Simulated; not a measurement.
# Al₂Cu: the γ surface of a lattice plane, part 2 of 4

A grid of calculations on Al₂Cu (Fm-3m, No. 225; 9 atoms in the cell), to see where the energy is lowest and how it rises around there.

DFT PBE, scalar-relativistic, plane waves, PAW. The steps go on from the part before.

## 3. The relaxation

input.yaml

```yaml
crystal:
  lattice:
    - [-2.0303375, 2.0303375, 2.851094]
    - [2.0303375, -2.0303375, 2.851094]
    - [2.0303375, 2.0303375, -2.851094]
  atoms:
    - { symbol: Al, position: [0.75, 0.25, 0.5] }
    - { symbol: Al, position: [0.25, 0.75, 0.5] }
    - { symbol: Cu, position: [0.5, 0.5, 0.0] }
basis:
  ecutwfc: 520.0
kpoints:
  mp_grid: { grid: [14, 14, 14] }
hamiltonian:
  xc: pbe
  pseudopotentials: { kind: paw, paw: { folder: soft_1 } }
scf:
  occupations: { method: gaussian, width: 0.1 }
output:
  forces: true
  stress: true
  eigenvalues: true
  write_density: true
  write_potential: true
  elf: true
  volumetric_format: npy
relax:
  adjacent_minimum: "off"
  f_tol: 0.005
  max_steps: 80
  cell: { stress_tol: 0.05 }
```

On the command line:

```
$ dft run input.yaml --threads 4 --pin off --max-ram 8192MiB --backend cpu --events-out ev --progress --plain --runs-dir out
```

Log:

```text
Warning: RAYON_NUM_THREADS=4 ignored (pool sized by the plan → 4); use --threads N
Engine: dft, aarch64-unknown-linux-gnu
Pseudopotentials: kind: paw
Pseudopotential: Al, paw, valence charge 3, recommended cutoff 420 eV (normal), <dir>
Pseudopotential: Cu, paw, valence charge 19, recommended cutoff 420 eV (normal), <dir>
Functional definition: PBE
  parameter kappa = 0.804
  parameter beta = 0.06672455060314922
  exchange = pbe_x(kappa = kappa, mu = beta*pi^2/3)
  correlation = pbe_c(beta = beta)
Crystal: 3 atoms, lattice volume = 47.012 Å³
Basis set: ecut = 520 eV, 1243 PW (Γ), exchange–correlation on 64×64×64 points (8 copies of the dense FFT grid, shifted against one another)
Bands: 17, of which v1, the nominal top of the filled ones, is band 13 counted from 1 (12 counted from 0)
Symmetry: 16 space group operations
Space group: I4/mmm (ITA 139), of the structure as read, at distance tolerance 3.6e-5 Å
k-points: 244 of 2744
Non-local potential: Al, projectors of the file, l = 0: 2, l = 1: 2, l = 2: 1
Non-local potential: Cu, projectors of the file, l = 0: 3, l = 1: 2, l = 2: 3, l = 3: 1
PAW form: soft (Blöchl's): semilocal exchange-correlation on the pseudo side does not see the compensation charge
PAW one-centre angular grid: Al, 110 points (default); XC on 64 Gauss nodes
PAW one-centre angular grid: Cu, 590 points (default); XC on 64 Gauss nodes
Initial density: superposition of atomic densities (chi_scale 0.1, normalization cell, long waves kept (reshape's long-wave potential 0.00 eV rms))
Initial wavefunctions: pseudopotential atomic-orbital guess
Functional: x = pbe(κ = 0.804, μ = 0.2195149727645171), c = pbe(β = 0.06672455060314922)
SCF iter   1: F=—  HF=-7704.171500 eV  |F-HF|=—  |Δ(HF+E_count)|=         —  Δρ=3.30e-1  dr2=3.52e1  ethr=3.10e-3  ⟨swp⟩=5.2  Hψ=20116  notcnv=0
preconditioner: auto → Kerker (q_TF=auto, 2.456 Å⁻¹)  [metal: Δε(μ)=0.018 eV  Ē_g=7.201 eV  σ=0.100 eV  W_gap=0.10  n_scr=14 (ndim 8)  ℏωp=22.3 eV  f_vac=0.000  D(μ)=1.33/eV (n_scr^D=14)]
SCF iter   2: F=—  HF=-7701.433213 eV  |F-HF|=—  |Δ(HF+E_count)|=    2.74e0  Δρ=1.17e-1  dr2=5.20e0  ethr=3.10e-3  ⟨swp⟩=2.3  Hψ=10273  notcnv=0  defer=66
SCF iter   3: F=—  HF=-7700.886834 eV  |F-HF|=—  |Δ(HF+E_count)|=   5.46e-1  Δρ=5.27e-2  dr2=1.20e0  ethr=3.10e-3  ⟨swp⟩=2.0  Hψ=6987  notcnv=0  defer=71
SCF iter   4: F=—  HF=-7700.751066 eV  |F-HF|=—  |Δ(HF+E_count)|=   1.36e-1  Δρ=1.36e-2  dr2=1.17e-1  ethr=3.10e-3  ⟨swp⟩=2.1  Hψ=5683  notcnv=0  defer=70
SCF iter   5: F=—  HF=-7700.736237 eV  |F-HF|=—  |Δ(HF+E_count)|=   1.48e-2  Δρ=1.08e-3  dr2=2.89e-4  ethr=4.67e-4  ⟨swp⟩=2.6  Hψ=8334  notcnv=0  defer=73
SCF iter   6: F=—  HF=-7700.736847 eV  |F-HF|=—  |Δ(HF+E_count)|=   6.10e-4  Δρ=5.32e-4  dr2=1.49e-4  ethr=1.16e-6  ⟨swp⟩=2.0  Hψ=7335  notcnv=0  defer=73
SCF iter   7: F=—  HF=-7700.736800 eV  |F-HF|=—  |Δ(HF+E_count)|=   4.73e-5  Δρ=1.95e-4  dr2=1.21e-5  ethr=5.97e-7  ⟨swp⟩=2.0  Hψ=6154  notcnv=0  defer=73
SCF iter   8: F=—  HF=-7700.736802 eV  |F-HF|=—  |Δ(HF+E_count)|=   2.03e-6  Δρ=3.33e-5  dr2=9.25e-7  ethr=4.84e-8  ⟨swp⟩=2.1  Hψ=7015  notcnv=0  defer=73
SCF iter   9: F=-7700.736802 eV  HF=-7700.736802 eV  |F-HF|=3.40e-8  |Δ(HF+E_count)|=   5.24e-7  Δρ=8.20e-6  dr2=6.30e-8  ethr=4.00e-10  ⟨swp⟩=10.0  Hψ=28940  notcnv=0
SCF 1 converged in 9 iterations: F = -7700.736802 eV  dr2 = 6.30e-8
relax step   1: F+E_penalty+E_count = -7700.73680219 eV  Δ(F+E_penalty+E_count) = +0.000e0 eV  max|allowed force component| = 5.782e-18 eV/Å  Δτ_max = 0.0000 Å  P = +2.882 GPa  Ω = 47.012 Å³  (9 SCF iters, dr2 threshold 1.00e-7 eV, accepted)
Crystal: 3 atoms, lattice volume = 47.914 Å³
Basis set: ecut = 520 eV, 1259 PW (Γ), exchange–correlation on 64×64×64 points (8 copies of the dense FFT grid, shifted against one another)
Initial density: handed on by an earlier stage of this run
Initial wavefunctions: those handed on with the density
iter 1 solved again at ethr=6.87e-5 eV; its pass at ethr=3.10e-3 eV (dr2=1.72e-2 eV) is discarded
SCF iter   1: F=—  HF=-7700.750428 eV  |F-HF|=—  |Δ(HF+E_count)|=         —  Δρ=6.99e-3  dr2=1.70e-2  ethr=6.87e-5  ⟨swp⟩=1.0  Hψ=23013  notcnv=0
preconditioner: auto → Kerker (q_TF=auto, 2.448 Å⁻¹)  [metal: Δε(μ)=0.025 eV  Ē_g=8.394 eV  σ=0.100 eV  W_gap=0.14  n_scr=14 (ndim 8)  ℏωp=22.1 eV  f_vac=0.000  D(μ)=1.05/eV (n_scr^D=8)]
SCF iter   2: F=—  HF=-7700.750370 eV  |F-HF|=—  |Δ(HF+E_count)|=   5.75e-5  Δρ=6.43e-3  dr2=9.84e-3  ethr=6.81e-5  ⟨swp⟩=2.2  Hψ=6456  notcnv=0
SCF iter   3: F=—  HF=-7700.747701 eV  |F-HF|=—  |Δ(HF+E_count)|=   2.67e-3  Δρ=8.54e-4  dr2=3.92e-4  ethr=3.94e-5  ⟨swp⟩=2.1  Hψ=5964  notcnv=0
SCF iter   4: F=—  HF=-7700.747632 eV  |F-HF|=—  |Δ(HF+E_count)|=   6.87e-5  Δρ=4.10e-4  dr2=3.81e-5  ethr=1.57e-6  ⟨swp⟩=2.0  Hψ=6736  notcnv=0
SCF iter   5: F=—  HF=-7700.747702 eV  |F-HF|=—  |Δ(HF+E_count)|=   7.00e-5  Δρ=9.12e-5  dr2=4.53e-6  ethr=1.52e-7  ⟨swp⟩=2.0  Hψ=6092  notcnv=0
SCF iter   6: F=—  HF=-7700.747702 eV  |F-HF|=—  |Δ(HF+E_count)|=   9.81e-9  Δρ=3.39e-5  dr2=7.89e-7  ethr=1.81e-8  ⟨swp⟩=1.0  Hψ=4126  notcnv=0
SCF iter   7: F=-7700.747702 eV  HF=-7700.747702 eV  |F-HF|=1.91e-8  |Δ(HF+E_count)|=   1.64e-7  Δρ=1.48e-5  dr2=1.13e-7  ethr=1.20e-9  ⟨swp⟩=9.1  Hψ=28643  notcnv=0
SCF 2 converged in 7 iterations: F = -7700.747702 eV  dr2 = 1.13e-7
  Residual-converged pass: ⟨swp⟩=1.0  Hψ=5126  notcnv=0  max |occ|·‖R‖ = 7.1e-9 eV (tolerance 1.0e-8 eV)  dr2=1.13e-7  dr2_onsite=1.35e-7  max |Δocc| = 7.3e-11
relax step   2: F+E_penalty+E_count = -7700.74770213 eV  Δ(F+E_penalty+E_count) = -1.090e-2 eV  max|allowed force component| = 1.041e-17 eV/Å  Δτ_max = 0.0000 Å  P = +0.890 GPa  Ω = 47.914 Å³  energy of the carried Pulay correction = -2.523e-5 eV  (7 SCF iters, dr2 threshold 3.00e-7 eV, accepted)
Crystal: 3 atoms, lattice volume = 48.327 Å³
Basis set: ecut = 520 eV, 1291 PW (Γ), exchange–correlation on 64×64×64 points (8 copies of the dense FFT grid, shifted against one another)
iter 1 solved again at ethr=1.49e-5 eV; its pass at ethr=3.10e-3 eV (dr2=3.72e-3 eV) is discarded
SCF iter   1: F=—  HF=-7700.749470 eV  |F-HF|=—  |Δ(HF+E_count)|=         —  Δρ=3.13e-3  dr2=3.45e-3  ethr=1.49e-5  ⟨swp⟩=1.0  Hψ=19166  notcnv=0
preconditioner: auto → Kerker (q_TF=auto, 2.444 Å⁻¹)  [metal: Δε(μ)=0.026 eV  Ē_g=8.310 eV  σ=0.100 eV  W_gap=0.14  n_scr=14 (ndim 8)  ℏωp=22.0 eV  f_vac=0.000  D(μ)=1.06/eV (n_scr^D=8)]
SCF iter   2: F=—  HF=-7700.749474 eV  |F-HF|=—  |Δ(HF+E_count)|=   4.78e-6  Δρ=2.94e-3  dr2=2.08e-3  ethr=1.38e-5  ⟨swp⟩=2.3  Hψ=6639  notcnv=0
SCF iter   3: F=—  HF=-7700.748919 eV  |F-HF|=—  |Δ(HF+E_count)|=   5.56e-4  Δρ=3.61e-4  dr2=7.02e-5  ethr=8.33e-6  ⟨swp⟩=2.0  Hψ=5589  notcnv=0
SCF iter   4: F=—  HF=-7700.748909 eV  |F-HF|=—  |Δ(HF+E_count)|=   9.75e-6  Δρ=2.32e-4  dr2=8.68e-6  ethr=2.81e-7  ⟨swp⟩=2.0  Hψ=5632  notcnv=0
SCF iter   5: F=—  HF=-7700.748923 eV  |F-HF|=—  |Δ(HF+E_count)|=   1.41e-5  Δρ=4.26e-5  dr2=8.72e-7  ethr=3.47e-8  ⟨swp⟩=2.0  Hψ=6010  notcnv=0
SCF iter   6: F=-7700.748923 eV  HF=-7700.748923 eV  |F-HF|=2.56e-8  |Δ(HF+E_count)|=   5.04e-9  Δρ=1.90e-5  dr2=2.40e-7  ethr=1.20e-9  ⟨swp⟩=8.4  Hψ=27912  notcnv=0
SCF 3 converged in 6 iterations: F = -7700.748923 eV  dr2 = 2.40e-7
  Residual-converged pass: ⟨swp⟩=1.0  Hψ=5126  notcnv=0  max |occ|·‖R‖ = 7.0e-9 eV (tolerance 1.0e-8 eV)  dr2=2.40e-7  dr2_onsite=2.00e-7  max |Δocc| = 4.0e-11
relax step   3: F+E_penalty+E_count = -7700.74892289 eV  Δ(F+E_penalty+E_count) = -1.221e-3 eV  max|allowed force component| = 6.939e-18 eV/Å  Δτ_max = 0.0000 Å  P = +0.044 GPa  Ω = 48.327 Å³  energy of the carried Pulay correction = -3.664e-5 eV  (6 SCF iters, dr2 threshold 3.00e-7 eV, accepted)
Crystal: 3 atoms, lattice volume = 48.349 Å³
iter 1 solved again at ethr=4.52e-8 eV; its pass at ethr=3.10e-3 eV (dr2=1.13e-5 eV) is discarded
SCF iter   1: F=—  HF=-7700.748924 eV  |F-HF|=—  |Δ(HF+E_count)|=         —  Δρ=1.75e-4  dr2=1.07e-5  ethr=4.52e-8  ⟨swp⟩=1.0  Hψ=19166  notcnv=0
preconditioner: auto → Kerker (q_TF=auto, 2.444 Å⁻¹)  [metal: Δε(μ)=0.027 eV  Ē_g=8.284 eV  σ=0.100 eV  W_gap=0.15  n_scr=14 (ndim 8)  ℏωp=22.0 eV  f_vac=0.000  D(μ)=1.06/eV (n_scr^D=8)]
SCF iter   2: F=—  HF=-7700.748932 eV  |F-HF|=—  |Δ(HF+E_count)|=   7.59e-6  Δρ=3.20e-5  dr2=5.67e-7  ethr=4.27e-8  ⟨swp⟩=2.6  Hψ=5381  notcnv=0
SCF iter   3: F=—  HF=-7700.748926 eV  |F-HF|=—  |Δ(HF+E_count)|=   5.93e-6  Δρ=3.02e-5  dr2=4.41e-7  ethr=2.27e-9  ⟨swp⟩=2.7  Hψ=7435  notcnv=0
SCF iter   4: F=—  HF=-7700.748926 eV  |F-HF|=—  |Δ(HF+E_count)|=   8.47e-9  Δρ=1.13e-5  dr2=5.49e-8  ethr=1.77e-9  ⟨swp⟩=2.6  Hψ=5436  notcnv=0
SCF iter   5: F=—  HF=-7700.748926 eV  |F-HF|=—  |Δ(HF+E_count)|=   3.73e-8  Δρ=3.44e-6  dr2=5.04e-9  ethr=2.20e-10  ⟨swp⟩=2.0  Hψ=6192  notcnv=0
SCF iter   6: F=-7700.748926 eV  HF=-7700.748926 eV  |F-HF|=6.33e-10  |Δ(HF+E_count)|=   7.04e-9  Δρ=1.22e-6  dr2=1.34e-9  ethr=2.01e-11  ⟨swp⟩=6.0  Hψ=19384  notcnv=0
SCF 4 converged in 6 iterations: F = -7700.748926 eV  dr2 = 1.34e-9
relax step   4: F+E_penalty+E_count = -7700.74892572 eV  Δ(F+E_penalty+E_count) = -2.829e-6 eV  max|allowed force component| = 8.095e-18 eV/Å  Δτ_max = 0.0000 Å  P = +0.001 GPa  Ω = 48.349 Å³  energy of the carried Pulay correction = -3.723e-5 eV  (6 SCF iters, dr2 threshold 7.60e-9 eV, accepted)
Initial wavefunctions: pseudopotential atomic-orbital guess (no wavefunctions were taken with the density)
iter 1 solved again at ethr=5.80e-8 eV; its pass at ethr=3.10e-3 eV (dr2=1.45e-5 eV) is discarded
SCF iter   1: F=—  HF=-7700.748886 eV  |F-HF|=—  |Δ(HF+E_count)|=         —  Δρ=1.58e-4  dr2=2.25e-7  ethr=5.80e-8  ⟨swp⟩=3.0  Hψ=31402  notcnv=0
preconditioner: auto → Kerker (q_TF=auto, 2.444 Å⁻¹)  [metal: Δε(μ)=0.027 eV  Ē_g=8.283 eV  σ=0.100 eV  W_gap=0.15  n_scr=14 (ndim 8)  ℏωp=22.0 eV  f_vac=0.000  D(μ)=1.06/eV (n_scr^D=8)]
SCF iter   2: F=—  HF=-7700.748948 eV  |F-HF|=—  |Δ(HF+E_count)|=   6.17e-5  Δρ=8.19e-5  dr2=1.32e-7  ethr=9.00e-10  ⟨swp⟩=2.6  Hψ=5936  notcnv=0
SCF iter   3: F=—  HF=-7700.748968 eV  |F-HF|=—  |Δ(HF+E_count)|=   1.96e-5  Δρ=1.28e-5  dr2=3.14e-8  ethr=5.28e-10  ⟨swp⟩=2.2  Hψ=5512  notcnv=0
SCF iter   4: F=—  HF=-7700.748968 eV  |F-HF|=—  |Δ(HF+E_count)|=   9.74e-8  Δρ=2.00e-6  dr2=2.52e-10  ethr=1.26e-10  ⟨swp⟩=2.5  Hψ=7156  notcnv=0
SCF iter   5: F=—  HF=-7700.748968 eV  |F-HF|=—  |Δ(HF+E_count)|=   3.99e-9  Δρ=1.58e-6  dr2=1.14e-10  ethr=1.01e-12  ⟨swp⟩=2.0  Hψ=6165  notcnv=0
SCF iter   6: F=-7700.748968 eV  HF=-7700.748968 eV  |F-HF|=1.64e-11  |Δ(HF+E_count)|=   6.61e-9  Δρ=1.42e-7  dr2=1.22e-11  ethr=1.00e-12  ⟨swp⟩=4.0  Hψ=19530  notcnv=0
SCF 5 converged in 6 iterations: F = -7700.748968 eV  dr2 = 1.22e-11
relax step   5: F+E_penalty+E_count = -7700.74896776 eV  Δ(F+E_penalty+E_count) = -4.205e-5 eV  max|allowed force component| = 1.156e-17 eV/Å  Δτ_max = 0.0000 Å  P = +0.002 GPa  Ω = 48.349 Å³  stress off target by 4.10e-3 GPa  SCF on the basis re-selected at this cell (its energy is not comparable with the rows above)  (6 SCF iters)
basis re-selected at this cell: Δ(F+E_penalty+E_count) = -4.205e-5 eV, ΔP = +0.001 GPa vs the last step (what re-selecting the basis moved, of the pressure what is left beyond the Pulay correction that the steps carried, after the strain that the cell walked since its last selection, with what the two solves' SCF thresholds leave and, on support functions, any second-order correction that the steps lacked; it is no measure of the basis error at this ecutwfc). This SCF's stress stands 4.10e-3 GPa from its target on what of the cell is left free (relax.cell.stress_tol is 5.00e-2 GPa) and its largest allowed force component is 1.16e-17 eV/Å (relax.f_tol is 5.00e-3 eV/Å): within both
SCF converged after 6 iterations
Free energy (F): -7700.748968 eV
Harris-Foulkes:  -7700.748968 eV  (|F-HF|=1.64e-11)
Internal energy: -7700.743693 eV  (E = F + TS)
E sigma→0 (E₀):  -7700.746330 eV
Entropy (-TS):   -0.005275 eV (-1.758 meV/atom)
Fermi energy:    8.996175 eV
--- Per-component energies (eV) ---
  E_band       = -499.631511
  E_kinetic    = 308.455572
  E_local      = -6379.885020  (includes V_loc(G=0)·N_el)
  E_nonlocal   = 900.341409
  E_hartree    = 2779.402707
  E_xc         = -145.402839
  E_vxc        = -148.819548  (∫ρ·V_xc dr)
  E_paw        = -2748.184957  (= ΣΔE_a)
  E_vpaw       = -738.529833  (= ΣTr[D̂ρ^β])
  E_aug_tail   = 0.000371  (compensation charges beyond the density's cutoff)
  E_ewald      = -2415.470935
  E_smearing   = -0.005275  (= −TS)
  E_closure    = -0.000000  (closes the sum)
  Σ components = -7700.748968   (vs F -7700.748968, Δ=0.00e0)
--- Forces (eV/Å), atoms counted from 1 ---
  atom   1  Al    -0.00000000     0.00000000     0.00000000
  atom   2  Al     0.00000000    -0.00000000     0.00000000
  atom   3  Cu    -0.00000000     0.00000000    -0.00000000
  max |Σ_I F_I| component: 1.73e-17 eV/Å
--- Stress (GPa, compression-positive) ---
        0.001225       0.000000       0.000000
        0.000000       0.001225       0.000000
        0.000000      -0.000000       0.004097
  P = ⅓ Tr σ = 0.0022 GPa (0.022 kbar)
--- Band table (eV; the first three rows and the last of 244) ---
  k-point 0: bands = ["-104.8066", "-62.1526", "-62.1526", "-62.1526", "-1.1319", "4.5291", "4.5291", "4.5291", "5.0871", "5.0872", "11.8697", "11.8701", "11.8701", "11.8828", "11.8828", "11.8831", "13.0488"]
  k-point 1: bands = ["-104.8066", "-62.1526", "-62.1526", "-62.1526", "-1.0418", "4.5003", "4.5429", "4.5429", "5.0711", "5.0949", "10.7342", "10.7345", "11.3808", "11.5129", "13.1429", "13.1432", "13.7097"]
  k-point 2: bands = ["-104.8066", "-62.1527", "-62.1526", "-62.1526", "-0.7720", "4.4191", "4.5849", "4.5850", "5.0231", "5.1166", "9.7255", "9.7258", "10.5564", "10.7129", "12.9522", "14.5000", "14.5004"]
  k-point 243: bands = ["-104.8066", "-62.1527", "-62.1527", "-62.1527", "2.8793", "3.2317", "3.9380", "5.0290", "5.0290", "5.2439", "5.3362", "7.0353", "7.0353", "9.2901", "10.5517", "17.8981", "19.4424"]
--- Relaxed structure (4 steps of the walk, 4 accepted, 1 SCFs on fresh bases) ---
  F+E_penalty+E_count = -7700.74896776 eV   max|allowed force component| = 1.156e-17 eV/Å   (the final SCF, on the basis selected at the relaxed cell)
  cell:  # Å, volume = 48.3488 Å³
    - [-2.0446004811488327, 2.0446004811488327, 2.8914013871322313]
    - [2.0446004811488327, -2.0446004811488327, 2.8914013871322313]
    - [2.0446004811488327, 2.0446004811488327, -2.8914013871322313]
  atoms:
    - { symbol: Al, position: [0.75, 0.25, 0.5] }
    - { symbol: Al, position: [0.25, 0.75, 0.5] }
    - { symbol: Cu, position: [0.5, 0.5, -1.80913227115216e-35] }
```

It took 43 s on 4 threads of Arm Neoverse N1, shared host; peak memory 0.56 GiB.

Step by step:

| step | E - E(step 1) (eV/cell) | largest force component (eV/Å) | pressure (GPa) | volume (Å³) |
| --- | --- | --- | --- | --- |
| 1 | 0.0000 | 0.0000 | 2.88 | 47.01 |
| 2 | -0.0109 | 0.0000 | 0.89 | 47.91 |
| 3 | -0.0121 | 0.0000 | 0.04 | 48.33 |
| 4 | -0.0121 | 0.0000 | 0.00 | 48.35 |
| 5 | -0.0122 | 0.0000 | 0.00 | 48.35 |

Step 1 is the start. Step 5 repeats the geometry before it on a plane-wave basis chosen anew for that cell, so its energy need not be comparable with the rows above.

Lengths and angles in the start's conventional setting:

|  | before | after | change |
| --- | --- | --- | --- |
| a (Å) | 4.061 | 4.089 | +0.7 % |
| b (Å) | 4.061 | 4.089 | +0.7 % |
| c (Å) | 5.702 | 5.783 | +1.4 % |
| volume (Å³/atom) | 15.67 | 16.12 | +2.8 % |
| shortest distance (Å) | 2.481 | 2.504 | +0.9 % |
| space group (0.01 Å) | I4/mmm | Fm-3m | changed |

The maps below are laid out on this run's own conventional cell (a, b, c = 5.783, 5.783, 5.783 Å).

Density in a lattice plane of the grid's cell (edges 5.78 and 5.78 Å, at 0.250 of the third edge), which holds Al.

Ten even steps from '0' (0.06 e/Å³) to '9' (0.21 e/Å³):
```
667899999876667899999876
778999999987778999999987
889975557998889975557998
899841014899899841014899
999730003799999730003799
899841014899899841014899
889975557998889975557998
778999999987778999999987
667899999876667899999876
667789998776667789998776
667899999876667899999876
778999999987778999999987
889975557998889975557998
899841014899899841014899
999730003799999730003799
899841014899899841014899
889975557998889975557998
778999999987778999999987
667899999876667899999876
667789998776667789998776
```
Columns run along the first of these edges and rows up along the second, over one cell in 24 and 20 even steps from the bottom left corner. Atoms in the plane (fractional): Al at (0.25, 0.25), Al at (0.75, 0.75), Al at (0.25, 0.75), Al at (0.75, 0.25).

ELF in the same plane.

Ten even steps from ' ' (0.01) to '@' (0.65):
```
++++**%%@@@@@@@@@@%%**++++++**%%@@@@@@@@@@%%**++
**##%%@@@@%%%%%%@@@@%%##**##%%@@@@%%%%%%@@@@%%##
%%%%@@%%++--::--++%%@@%%%%%%@@%%++--::--++%%@@%%
@@@@@@**..      ..**@@@@@@@@@@**..      ..**@@@@
@@@@@@++  ::**::  ++@@@@@@@@@@++  ::**::  ++@@@@
@@@@@@**..      ..**@@@@@@@@@@**..      ..**@@@@
%%%%@@%%++--::--++%%@@%%%%%%@@%%++--::--++%%@@%%
**##%%@@@@%%%%%%@@@@%%##**##%%@@@@%%%%%%@@@@%%##
++++**%%@@@@@@@@@@%%**++++++**%%@@@@@@@@@@%%**++
==++**##%%@@@@@@%%##**++==++**##%%@@@@@@%%##**++
++++**%%@@@@@@@@@@%%**++++++**%%@@@@@@@@@@%%**++
**##%%@@@@%%%%%%@@@@%%##**##%%@@@@%%%%%%@@@@%%##
%%%%@@%%++--::--++%%@@%%%%%%@@%%++--::--++%%@@%%
@@@@@@**..      ..**@@@@@@@@@@**..      ..**@@@@
@@@@@@++  ::**::  ++@@@@@@@@@@++  ::**::  ++@@@@
@@@@@@**..      ..**@@@@@@@@@@**..      ..**@@@@
%%%%@@%%++--::--++%%@@%%%%%%@@%%++--::--++%%@@%%
**##%%@@@@%%%%%%@@@@%%##**##%%@@@@%%%%%%@@@@%%##
++++**%%@@@@@@@@@@%%**++++++**%%@@@@@@@@@@%%**++
==++**##%%@@@@@@%%##**++==++**##%%@@@@@@%%##**++
```
Columns run along the first of these edges and rows up along the second, over one cell in 24 and 20 even steps from the bottom left corner. Atoms in the plane (fractional): Al at (0.25, 0.25), Al at (0.75, 0.75), Al at (0.25, 0.75), Al at (0.75, 0.25).

Both are smooth fields of the valence electrons: close to the nuclei they are not physical.

The highest ELF values outside the cores: 0.70 on the Al–Cu line, 1.0 Å from Al.

(Continued in part 3 of 4.)
